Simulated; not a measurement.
**Mo2N: alloying with W**

Aim: let W take some of the Mo sites of Mo2N in small ordered cells, and find the energy of mixing, the volume and the gap against composition.

Program: an electronic-structure code. Level of theory: DFT PBEsol, scalar-relativistic, plane waves, PAW. These are calculated values, not measurements.

4 further runs of the same task are left out: 4 set aside as unsound or not needed.

## Step 1: The structure to begin with

Symmetry: I4_1/amd, No. 141, tetragonal system. Conventional cell: a = 4.213 Å, b = 4.213 Å, c = 7.955 Å, α = 90.00°, β = 90.00°, γ = 90.00°. Mo (site symmetry 2mm) has 3 N at 2.07 to 2.11 Å in its first shell of neighbours. Around N (site symmetry -4m2) lie 6 Mo at 2.07 to 2.11 Å.

Coordinates:

```xyz
6
Lattice="-2.1067 2.1067 3.9774 2.1067 -2.1067 3.9774 2.1067 2.1067 -3.9774" Properties=species:S:1:pos:R:3 pbc="T T T"
Mo    0.0000    0.0000    2.0727
Mo    2.1067    0.0000    0.0839
Mo    2.1067    0.0000    3.8935
Mo    0.0000    0.0000    5.8822
N     0.0000    0.0000    0.0000
N     0.0000    2.1067    1.9887
```

This cell was relaxed beforehand with the same method: volume 11.77 Å³/atom, gap on the mesh none (metal).

The other end member, W2N, was computed beforehand with the same settings: E(σ→0) = -41784.4983 eV for 6 atoms, gap none (metal).

## Step 2: A common cell for all compositions

All compositions use one supercell of 12 atoms, with rows 0 1 0; -1 0 0; 1 1 2 in vectors of the cell above. It holds 8 Mo sites. Each start interpolates cell and positions linearly between the end members.

## Step 3: End member Mo2N in the supercell

input.yaml reads:

```yaml
crystal:
  lattice:
    - [2.1067282773, -2.1067282773, 3.9774169047]
    - [2.1067282773, -2.1067282773, -3.9774169047]
    - [4.2134565546, 4.2134565546, 0.0]
  atoms:
    - { symbol: Mo, position: [0.7605525069, 0.2394474931, 0.5] }
    - { symbol: Mo, position: [0.2605525069, 0.7394474931, 0.0] }
    - { symbol: Mo, position: [0.2605525069, 0.2394474931, 0.25] }
    - { symbol: Mo, position: [0.7605525069, 0.7394474931, 0.75] }
    - { symbol: Mo, position: [0.7394474931, 0.7605525069, 0.25] }
    - { symbol: Mo, position: [0.2394474931, 0.2605525069, 0.75] }
    - { symbol: Mo, position: [0.2394474931, 0.7605525069, 0.5] }
    - { symbol: Mo, position: [0.7394474931, 0.2605525069, 0.0] }
    - { symbol: "N", position: [0.5, 0.5, 0.5] }
    - { symbol: "N", position: [0.0, 0.0, 0.0] }
    - { symbol: "N", position: [1.0, 0.5, 0.25] }
    - { symbol: "N", position: [0.5, 1.0, 0.75] }
basis:
  ecutwfc: 420
kpoints:
  mp_grid: { grid: [8, 8, 6] }
hamiltonian:
  xc: pbesol
scf:
  occupations: { method: gaussian, width: 0.1 }
output:
  forces: true
  stress: true
  eigenvalues: true
  write_density: true
  write_potential: true
  elf: true
  volumetric_format: npy
relax:
  adjacent_minimum: "off"
  f_tol: 0.015
  max_steps: 60
  cell: { stress_tol: 0.15 }
```

Run with:

```bash
dft run input.yaml --threads 2 --pin off --max-ram 5120MiB --backend cpu --events-out ev --progress --plain --runs-dir out
```

Standard output:

```text
Warning: RAYON_NUM_THREADS=2 ignored (pool sized by the plan → 2); use --threads N
Engine: dft, aarch64-unknown-linux-gnu
Pseudopotentials: kind: paw
Pseudopotential: Mo, paw, valence charge 14, recommended cutoff 420 eV (normal), Mo.paw
Pseudopotential: N, paw, valence charge 5, recommended cutoff 420 eV (normal), N.paw
Functional definition: PBEsol
  exchange = pbesol_x
  correlation = pbesol_c
Crystal: 12 atoms, lattice volume = 141.224 Å³
Basis set: ecut = 420 eV, 2743 PW (Γ), exchange–correlation on 72×72×80 points (8 copies of the dense FFT grid, shifted against one another)
Bands: 80, of which v1, the nominal top of the filled ones, is band 66 counted from 1 (65 counted from 0)
Symmetry: 16 space group operations
Space group: I41/amd (ITA 141), of the structure as read, at distance tolerance 5.2e-5 Å
k-points: 84 of 384
Non-local potential: Mo, projectors of the file, l = 0: 3, l = 1: 2, l = 2: 2, l = 3: 1
Non-local potential: N, projectors of the file, l = 0: 2, l = 1: 2, l = 2: 1
PAW form: soft (Blöchl's): semilocal exchange-correlation on the pseudo side does not see the compensation charge
PAW frozen core: Mo, regenerated for the run's functional, and the local potential with it (the file was generated under x = pbe(κ = 0.804, μ = 0.2195149727645171), c = pbe(β = 0.06672455060314922))
PAW frozen core: N, regenerated for the run's functional, and the local potential with it (the file was generated under x = pbe(κ = 0.804, μ = 0.2195149727645171), c = pbe(β = 0.06672455060314922))
PAW one-centre angular grid: Mo, 590 points (default); XC on 64 Gauss nodes
PAW one-centre angular grid: N, 110 points (default); XC on 64 Gauss nodes
Initial density: superposition of atomic densities (neutral atoms: chi_scale 0, normalization atom), corrected by the library's trained network
Initial wavefunctions: pseudopotential atomic-orbital guess
Functional: x = pbesol(κ = 0.804, μ = 0.12345679012345678), c = pbesol(β = 0.046)
SCF iter   1: F=—  HF=-40698.623393 eV  |F-HF|=—  |Δ(HF+E_count)|=         —  Δρ=1.22e-2  dr2=1.76e-1  ethr=1.77e-3  ⟨swp⟩=5.1  Hψ=23295  notcnv=0
preconditioner: auto → Kerker (q_TF=auto, 2.698 Å⁻¹)  [metal: Δε(μ)=0.006 eV  Ē_g=7.149 eV  σ=0.100 eV  W_gap=0.03  n_scr=48 (ndim 8)  ℏωp=25.8 eV  f_vac=0.000  D(μ)=7.23/eV (n_scr^D=68)]
SCF iter   2: F=—  HF=-40698.588890 eV  |F-HF|=—  |Δ(HF+E_count)|=   3.45e-2  Δρ=4.88e-3  dr2=2.66e-2  ethr=1.34e-4  ⟨swp⟩=2.0  Hψ=8411  notcnv=0  defer=1
SCF iter   3: F=—  HF=-40698.583275 eV  |F-HF|=—  |Δ(HF+E_count)|=   5.62e-3  Δρ=1.01e-3  dr2=8.47e-4  ethr=2.02e-5  ⟨swp⟩=2.0  Hψ=8991  notcnv=0  defer=1
SCF iter   4: F=—  HF=-40698.583178 eV  |F-HF|=—  |Δ(HF+E_count)|=   9.62e-5  Δρ=1.42e-4  dr2=1.66e-5  ethr=6.41e-7  ⟨swp⟩=2.0  Hψ=8810  notcnv=0  defer=1
SCF iter   5: F=—  HF=-40698.583286 eV  |F-HF|=—  |Δ(HF+E_count)|=   1.07e-4  Δρ=2.56e-5  dr2=9.83e-7  ethr=1.26e-8  ⟨swp⟩=3.0  Hψ=13167  notcnv=0  defer=1
SCF iter   6: F=-40698.583285 eV  HF=-40698.583285 eV  |F-HF|=3.86e-10  |Δ(HF+E_count)|=   1.69e-7  Δρ=4.46e-6  dr2=1.20e-8  ethr=7.58e-11  ⟨swp⟩=13.2  Hψ=44824  notcnv=0
SCF 1 converged in 6 iterations: F = -40698.583285 eV  dr2 = 1.20e-8
relax step   1: F+E_penalty+E_count = -40698.58328547 eV  Δ(F+E_penalty+E_count) = +0.000e0 eV  max|allowed force component| = 5.845e-3 eV/Å  Δτ_max = 0.0000 Å  P = -0.043 GPa  Ω = 141.224 Å³  (6 SCF iters, dr2 threshold 1.00e-7 eV, accepted)
Initial density: handed on by an earlier stage of this run
Initial wavefunctions: pseudopotential atomic-orbital guess (no wavefunctions were taken with the density)
iter 1 solved again at ethr=2.53e-8 eV; its pass at ethr=3.10e-3 eV (dr2=3.33e-5 eV) is discarded
SCF iter   1: F=—  HF=-40698.583167 eV  |F-HF|=—  |Δ(HF+E_count)|=         —  Δρ=4.51e-6  dr2=1.25e-8  ethr=2.53e-8  ⟨swp⟩=3.5  Hψ=41869  notcnv=0
preconditioner: auto → Kerker (q_TF=auto, 2.698 Å⁻¹)  [metal: Δε(μ)=0.003 eV  Ē_g=7.173 eV  σ=0.100 eV  W_gap=0.02  n_scr=48 (ndim 8)  ℏωp=25.8 eV  f_vac=0.000  D(μ)=7.28/eV (n_scr^D=68)]
SCF iter   2: F=—  HF=-40698.583285 eV  |F-HF|=—  |Δ(HF+E_count)|=   1.18e-4  Δρ=2.70e-6  dr2=4.82e-9  ethr=9.43e-12  ⟨swp⟩=3.0  Hψ=14195  notcnv=0
iter 3 did not close the SCF: its close was put off for the readings that it lacked (scf_convergence_deferred on its scf_iter line)
SCF iter   3: F=-40698.583285 eV  HF=-40698.583285 eV  |F-HF|=1.75e-10  |Δ(HF+E_count)|=  3.06e-10  Δρ=5.27e-7  dr2=2.79e-10  ethr=3.65e-12  ⟨swp⟩=2.8  Hψ=10013  notcnv=0
iter 4 did not close the SCF: its close was put off for the readings that it lacked (scf_convergence_deferred on its scf_iter line)
SCF iter   4: F=-40698.583285 eV  HF=-40698.583285 eV  |F-HF|=2.91e-11  |Δ(HF+E_count)|=  3.64e-11  Δρ=2.50e-7  dr2=5.07e-11  ethr=1.00e-12  ⟨swp⟩=1.0  Hψ=6720  notcnv=0
iter 5 did not close the SCF: its close was put off for the readings that it lacked (scf_convergence_deferred on its scf_iter line)
SCF iter   5: F=-40698.583285 eV  HF=-40698.583285 eV  |F-HF|=7.28e-12  |Δ(HF+E_count)|=  1.46e-11  Δρ=5.92e-8  dr2=5.26e-12  ethr=1.00e-12  ⟨swp⟩=1.0  Hψ=6720  notcnv=0
iter 6 did not close the SCF: its close was put off for the readings that it lacked (scf_convergence_deferred on its scf_iter line)
SCF iter   6: F=-40698.583285 eV  HF=-40698.583285 eV  |F-HF|=1.46e-11  |Δ(HF+E_count)|=  7.28e-12  Δρ=1.15e-8  dr2=1.51e-13  ethr=1.00e-12  ⟨swp⟩=1.0  Hψ=6720  notcnv=0
SCF iter   7: F=-40698.583285 eV  HF=-40698.583285 eV  |F-HF|=1.46e-11  |Δ(HF+E_count)|=    0.00e0  Δρ=3.97e-9  dr2=2.08e-14  ethr=1.00e-12  ⟨swp⟩=3.1  Hψ=22135  notcnv=0
SCF 2 converged in 7 iterations: F = -40698.583285 eV  dr2 = 2.08e-14
relax step   2: F+E_penalty+E_count = -40698.58328548 eV  Δ(F+E_penalty+E_count) = -1.295e-9 eV  max|allowed force component| = 5.845e-3 eV/Å  Δτ_max = 0.0000 Å  P = -0.043 GPa  Ω = 141.224 Å³  stress off target by 1.29e-1 GPa  SCF on the basis re-selected at this cell (its energy is not comparable with the rows above)  (7 SCF iters)
basis re-selected at this cell: Δ(F+E_penalty+E_count) = -1.295e-9 eV, ΔP = +0.000 GPa vs the last step (what re-selecting the basis moved, of the pressure what is left beyond the Pulay correction that the steps carried, after the strain that the cell walked since its last selection, with what the two solves' SCF thresholds leave and, on support functions, any second-order correction that the steps lacked; it is no measure of the basis error at this ecutwfc). This SCF's stress stands 1.29e-1 GPa from its target on what of the cell is left free (relax.cell.stress_tol is 1.50e-1 GPa) and its largest allowed force component is 5.84e-3 eV/Å (relax.f_tol is 1.50e-2 eV/Å): within both
SCF converged after 7 iterations
Free energy (F): -40698.583285 eV
Harris-Foulkes:  -40698.583285 eV  (|F-HF|=1.46e-11)
Internal energy: -40698.546883 eV  (E = F + TS)
E sigma→0 (E₀):  -40698.565084 eV
Entropy (-TS):   -0.036403 eV (-3.034 meV/atom)
Fermi energy:    21.343206 eV
--- Per-component energies (eV) ---
  E_band       = -272.413718
  E_kinetic    = 4069.411765
  E_local      = -6696.615442  (includes V_loc(G=0)·N_el)
  E_nonlocal   = 1337.684284
  E_hartree    = 2197.057364
  E_xc         = -1703.477820
  E_vxc        = -2140.276241  (∫ρ·V_xc dr)
  E_paw        = -25640.079369  (= ΣΔE_a)
  E_vpaw       = -1236.733706  (= ΣTr[D̂ρ^β])
  E_aug_tail   = 0.000896  (compensation charges beyond the density's cutoff)
  E_ewald      = -14264.315350
  E_core_change = 1.786790  (= ΣΔE_core)
  E_smearing   = -0.036403  (= −TS)
  E_closure    = -0.000000  (closes the sum)
  Σ components = -40698.583285   (vs F -40698.583285, Δ=0.00e0)
--- Forces (eV/Å), atoms counted from 1 ---
  atom   1  Mo     0.00000000    -0.00000000    -0.00584500
  atom   2  Mo     0.00000000    -0.00000000    -0.00584500
  atom   3  Mo     0.00000000    -0.00000000    -0.00584500
  atom   4  Mo     0.00000000    -0.00000000    -0.00584500
  atom   5  Mo    -0.00000000    -0.00000000     0.00584500
  atom   6  Mo    -0.00000000    -0.00000000     0.00584500
  atom   7  Mo    -0.00000000     0.00000000     0.00584500
  atom   8  Mo    -0.00000000     0.00000000     0.00584500
  atom   9  N      0.00000000     0.00000000    -0.00000000
  atom  10  N      0.00000000     0.00000000    -0.00000000
  atom  11  N     -0.00000000    -0.00000000     0.00000000
  atom  12  N     -0.00000000    -0.00000000     0.00000000
  max |Σ_I F_I| component: 7.81e-18 eV/Å
--- Stress (GPa, compression-positive) ---
       -0.121533      -0.007438      -0.000000
       -0.007438      -0.121533       0.000000
       -0.000000       0.000000       0.115503
  P = ⅓ Tr σ = -0.0425 GPa (-0.425 kbar)
--- Band table (eV; the first three rows and the last of 84) ---
  k-point 0: bands = ["-40.3284", "-40.1602", "-40.1602", "-40.1589", "-40.1589", "-40.1210", "-40.1117", "-40.0771", "-15.1392", "-15.1392", "-14.9261", "-14.6624", "-14.6615", "-14.6558", "-14.6544", "-14.5684", "-14.5684", "-14.4257", "-14.4257", "-14.3988", "-14.3816", "-14.2735", "-14.2735", "-14.2208", "-14.2200", "-13.9454", "-13.9292", "-13.9292", "-13.8199", "-13.8199", "-13.7475", "-13.7461", "3.6959", "4.2518", "5.5374", "5.5374", "12.3815", "12.3815", "13.0702", "13.0702", "14.1816", "14.1816", "14.3162", "15.3209", "15.3212", "15.5879", "15.7981", "15.9010", "15.9013", "15.9954", "16.7157", "18.3008", "18.3008", "18.3927", "18.3927", "19.1296", "19.1305", "19.3644", "19.3644", "19.6446", "19.6446", "19.8209", "20.4092", "20.4097", "20.7330", "20.7336", "20.9744", "21.4109", "21.4109", "21.6350", "22.8590", "22.8590", "23.0495", "23.0495", "23.1051", "23.8198", "23.8255", "23.9808", "24.2737", "24.2751"]
  k-point 1: bands = ["-40.3213", "-40.1958", "-40.1573", "-40.1549", "-40.1303", "-40.1237", "-40.1147", "-40.0785", "-15.1180", "-15.1130", "-14.9093", "-14.7174", "-14.7138", "-14.6366", "-14.6247", "-14.5935", "-14.5495", "-14.4928", "-14.3875", "-14.3545", "-14.3505", "-14.2866", "-14.2602", "-14.2039", "-14.1961", "-13.9592", "-13.9490", "-13.9289", "-13.8819", "-13.7865", "-13.7791", "-13.7491", "3.7955", "4.3341", "5.3328", "5.4927", "12.4861", "12.5776", "13.1525", "13.3474", "14.0892", "14.2350", "14.4282", "14.8748", "15.0602", "15.6466", "15.7369", "15.7400", "15.9491", "16.3014", "16.8438", "18.1493", "18.1739", "18.3696", "18.3880", "19.0560", "19.2025", "19.2390", "19.4352", "19.6196", "19.6809", "19.7722", "19.9595", "20.5135", "20.5861", "20.7394", "20.8313", "21.6324", "21.9056", "21.9757", "22.4481", "22.8244", "22.8380", "23.0776", "23.2052", "23.5002", "23.6090", "23.7290", "23.8264", "24.1733"]
  k-point 2: bands = ["-40.3011", "-40.2340", "-40.1506", "-40.1460", "-40.1310", "-40.1230", "-40.1077", "-40.0832", "-15.0531", "-15.0432", "-14.8592", "-14.8350", "-14.8229", "-14.6713", "-14.5702", "-14.5681", "-14.5452", "-14.4340", "-14.3990", "-14.3861", "-14.3455", "-14.2954", "-14.1693", "-14.1552", "-14.1292", "-13.9990", "-13.9909", "-13.9681", "-13.9376", "-13.8584", "-13.7705", "-13.7536", "4.0765", "4.5646", "4.9432", "5.2410", "12.8710", "13.0297", "13.5312", "13.9199", "13.9995", "14.1674", "14.1785", "14.5973", "14.8031", "15.0443", "15.3020", "15.6169", "16.3314", "16.7782", "17.3137", "17.5680", "17.7180", "18.5056", "18.6599", "18.8790", "18.8919", "19.3954", "19.4189", "19.4250", "19.4964", "19.5783", "20.1604", "20.2669", "20.4084", "20.8373", "21.0802", "21.7229", "22.1292", "22.3392", "22.3848", "22.3866", "22.7589", "22.7656", "22.7752", "23.1620", "23.3030", "23.6783", "23.8975", "24.3128"]
  k-point 83: bands = ["-40.1864", "-40.1864", "-40.1864", "-40.1864", "-40.1335", "-40.1335", "-40.1335", "-40.1335", "-14.9348", "-14.9348", "-14.9348", "-14.9348", "-14.6375", "-14.6375", "-14.6375", "-14.6375", "-14.3926", "-14.3926", "-14.3926", "-14.3926", "-14.3503", "-14.3503", "-14.3503", "-14.3503", "-13.9978", "-13.9978", "-13.9978", "-13.9978", "-13.8275", "-13.8275", "-13.8275", "-13.8275", "4.7199", "4.7199", "4.7199", "4.7199", "13.4769", "13.4769", "13.4769", "13.4769", "14.4652", "14.4652", "14.4652", "14.4652", "14.9041", "14.9041", "14.9041", "14.9041", "17.1039", "17.1039", "17.1039", "17.1039", "17.6552", "17.6552", "17.6552", "17.6552", "19.0337", "19.0337", "19.0337", "19.0337", "19.7419", "19.7419", "19.7419", "19.7419", "21.5324", "21.5324", "21.5324", "21.5324", "22.6833", "22.6833", "22.6833", "22.6833", "23.3371", "23.3371", "23.3371", "23.3371", "23.6556", "23.6556", "23.6556", "23.6556"]
--- Relaxed structure (1 steps of the walk, 1 accepted, 1 SCFs on fresh bases) ---
  F+E_penalty+E_count = -40698.58328548 eV   max|allowed force component| = 5.845e-3 eV/Å   (the final SCF, on the basis selected at the relaxed cell)
  cell:  # Å, volume = 141.2239 Å³
    - [2.1067282773, -2.1067282773, 3.9774169047]
    - [2.1067282773, -2.1067282773, -3.9774169047]
    - [4.2134565546, 4.2134565546, 0.0]
  atoms:
    - { symbol: Mo, position: [0.7605525069000001, 0.23944749309999996, 0.5] }
    - { symbol: Mo, position: [0.2605525069, 0.7394474931, 0.0] }
    - { symbol: Mo, position: [0.2605525069, 0.2394474931, 0.25] }
    - { symbol: Mo, position: [0.7605525069, 0.7394474931, 0.75] }
    - { symbol: Mo, position: [0.7394474931, 0.7605525069, 0.25000000000000006] }
    - { symbol: Mo, position: [0.23944749310000005, 0.26055250690000004, 0.75] }
    - { symbol: Mo, position: [0.23944749309999996, 0.7605525069000001, 0.5] }
    - { symbol: Mo, position: [0.7394474931, 0.2605525069, 0.0] }
    - { symbol: N, position: [0.5, 0.5, 0.5] }
    - { symbol: N, position: [0.0, 0.0, 0.0] }
    - { symbol: N, position: [1.0, 0.49999999999999994, 0.25000000000000006] }
    - { symbol: N, position: [0.49999999999999994, 1.0, 0.75] }
```

Run time: 87 s. Hardware: 2 threads of Arm Neoverse V1, shared host; peak memory 0.91 GiB.

Step by step:

| step | E - E(step 1) (eV/cell) | largest force component (eV/Å) | pressure (GPa) | volume (Å³) |
| --- | --- | --- | --- | --- |
| 1 | 0.0000 | 0.0058 | -0.04 | 141.22 |
| 2 | 0.0000 | 0.0058 | -0.04 | 141.22 |

Step 1 is the start. Step 2 repeats the geometry before it on a plane-wave basis chosen anew for that cell, so its energy need not be comparable with the rows above.

|  | before | after | change |
| --- | --- | --- | --- |
| a (Å) | 4.970 | 4.970 | 0.0 % |
| b (Å) | 4.970 | 4.970 | 0.0 % |
| c (Å) | 5.959 | 5.959 | 0.0 % |
| volume (Å³/atom) | 11.77 | 11.77 | 0.0 % |
| shortest distance (Å) | 2.073 | 2.073 | 0.0 % |
| space group (0.01 Å) | I4_1/amd | I4_1/amd | same |

Forces and stress were held to the start's 16 operations: a distortion of lower symmetry was not tested.

Density in a lattice plane of the grid's cell (edges 4.97 and 4.97 Å, at 0.000 of the third edge), which holds Mo and N.

Values in e/Å³, 12 rows by 12 columns:
```
2.83 1.41 0.68 1.07 1.31 0.66 0.32 0.23 0.22 0.30 0.80 2.31
0.79 0.68 2.15 5.05 4.85 1.85 0.42 0.24 0.23 0.29 0.49 0.80
0.33 1.07 5.05 6.49 6.05 2.13 0.40 0.26 0.26 0.28 0.29 0.30
0.30 1.31 4.85 6.05 3.89 0.86 0.27 0.23 0.25 0.26 0.23 0.22
0.29 0.66 1.85 2.13 0.86 0.28 0.20 0.20 0.23 0.26 0.24 0.23
0.28 0.32 0.42 0.40 0.27 0.20 0.17 0.20 0.27 0.40 0.42 0.32
0.29 0.23 0.24 0.26 0.23 0.20 0.20 0.28 0.86 2.13 1.85 0.66
0.30 0.22 0.23 0.26 0.25 0.23 0.27 0.86 3.89 6.05 4.85 1.31
0.33 0.30 0.29 0.28 0.26 0.26 0.40 2.13 6.05 6.49 5.05 1.07
0.79 0.80 0.49 0.29 0.23 0.24 0.42 1.85 4.85 5.05 2.15 0.68
2.83 2.31 0.80 0.30 0.22 0.23 0.32 0.66 1.31 1.07 0.68 1.41
3.51 2.83 0.79 0.33 0.30 0.29 0.28 0.29 0.30 0.33 0.79 2.83
```
Columns run along the first of these edges and rows up along the second, over one cell in 12 and 12 even steps from the bottom left corner. Atoms in the plane (fractional): Mo at (0.26, 0.74), Mo at (0.74, 0.26), N at (0.00, 0.00).

ELF in the same plane.

Values, 12 rows by 12 columns:
```
0.62 0.76 0.27 0.36 0.48 0.26 0.20 0.28 0.23 0.30 0.70 0.74
0.66 0.27 0.50 0.72 0.73 0.54 0.23 0.33 0.28 0.26 0.48 0.70
0.20 0.36 0.72 0.35 0.64 0.59 0.26 0.41 0.35 0.27 0.26 0.30
0.17 0.48 0.73 0.64 0.67 0.29 0.26 0.42 0.39 0.35 0.28 0.23
0.22 0.26 0.54 0.59 0.29 0.14 0.30 0.39 0.42 0.41 0.33 0.28
0.26 0.20 0.23 0.26 0.26 0.30 0.33 0.30 0.26 0.26 0.23 0.20
0.22 0.28 0.33 0.41 0.42 0.39 0.30 0.14 0.29 0.59 0.54 0.26
0.17 0.23 0.28 0.35 0.39 0.42 0.26 0.29 0.67 0.64 0.73 0.48
0.20 0.30 0.26 0.27 0.35 0.41 0.26 0.59 0.64 0.35 0.72 0.36
0.66 0.70 0.48 0.26 0.28 0.33 0.23 0.54 0.73 0.72 0.50 0.27
0.62 0.74 0.70 0.30 0.23 0.28 0.20 0.26 0.48 0.36 0.27 0.76
0.00 0.62 0.66 0.20 0.17 0.22 0.26 0.22 0.17 0.20 0.66 0.62
```
Columns run along the first of these edges and rows up along the second, over one cell in 12 and 12 even steps from the bottom left corner. Atoms in the plane (fractional): Mo at (0.26, 0.74), Mo at (0.74, 0.26), N at (0.00, 0.00).

Both are smooth fields of the valence electrons: close to the nuclei they are not physical.

Maxima of ELF outside the ion cores: 0.80 in the shell around N, 0.6 Å from N.

## Step 4: Variant: ecutrho_ratio 4, occupations.method tetrahedron, width left out

Edit input.yaml of step 3 so:

```diff
@@ -20,2 +20,3 @@
   ecutwfc: 420
+  ecutrho_ratio: 4
 kpoints:
@@ -25,15 +26,6 @@
 scf:
-  occupations: { method: gaussian, width: 0.1 }
+  occupations: { method: tetrahedron }
 output:
   forces: true
+  eigenvalues: true
   stress: true
-  eigenvalues: true
-  write_density: true
-  write_potential: true
-  elf: true
-  volumetric_format: npy
-relax:
-  adjacent_minimum: "off"
-  f_tol: 0.015
-  max_steps: 60
-  cell: { stress_tol: 0.15 }
```

Run with:

```bash
dft run input.yaml --threads 2 --pin off --max-ram 5120MiB --backend cpu --events-out ev --progress --plain --runs-dir out
```

Standard output (excerpt; [...] marks lines left out):

```text
Warning: output.forces, output.stress, relax.cell or npt_langevin: where a Kohn–Sham band that disperses or a degenerate level is filled in part under the method tetrahedron, the forces or the stress that this run publishes need not agree with its energy (scf.occupations.method in the [...]
Warning: RAYON_NUM_THREADS=2 ignored (pool sized by the plan → 2); use --threads N
[...]
Pseudopotentials: kind: paw
Pseudopotential: Mo, paw, valence charge 14, recommended cutoff 420 eV (normal), Mo.paw
Pseudopotential: N, paw, valence charge 5, recommended cutoff 420 eV (normal), N.paw
[...]
  atom   2  Mo     0.00000000    -0.00000000    -0.00187025
  atom   3  Mo     0.00000000    -0.00000000    -0.00187025
  atom   4  Mo     0.00000000    -0.00000000    -0.00187025
  atom   5  Mo    -0.00000000     0.00000000     0.00187025
  atom   6  Mo    -0.00000000    -0.00000000     0.00187025
  atom   7  Mo    -0.00000000     0.00000000     0.00187025
  atom   8  Mo    -0.00000000     0.00000000     0.00187025
[...]
--- Stress (GPa, compression-positive) ---
       -0.070905       0.237722      -0.000000
        0.237722      -0.070905       0.000000
       -0.000000       0.000000      -0.020294
  P = ⅓ Tr σ = -0.0540 GPa (-0.540 kbar)
--- Band table (eV; the first three rows and the last of 84) ---
[...]
```

Run time: 31 s. Hardware: 2 threads of Arm Neoverse V1, shared host; peak memory 0.86 GiB.

| run | ending | energy change | pressure (GPa) | gap (eV) | force (eV/Å) | cycles | time |
| --- | --- | --- | --- | --- | --- | --- | --- |
| step 3 | converged | 0 | 0.0 | 0.00 | 0.01 | - | 87 s |
| variant | converged | +0.5 meV/atom (σ→0) | -0.1 | 0.00 | 0.00 | 6 | 31 s |

Changing the smearing hardly moves the energy: +0.5 meV/atom.

[end of part 1 of 4]
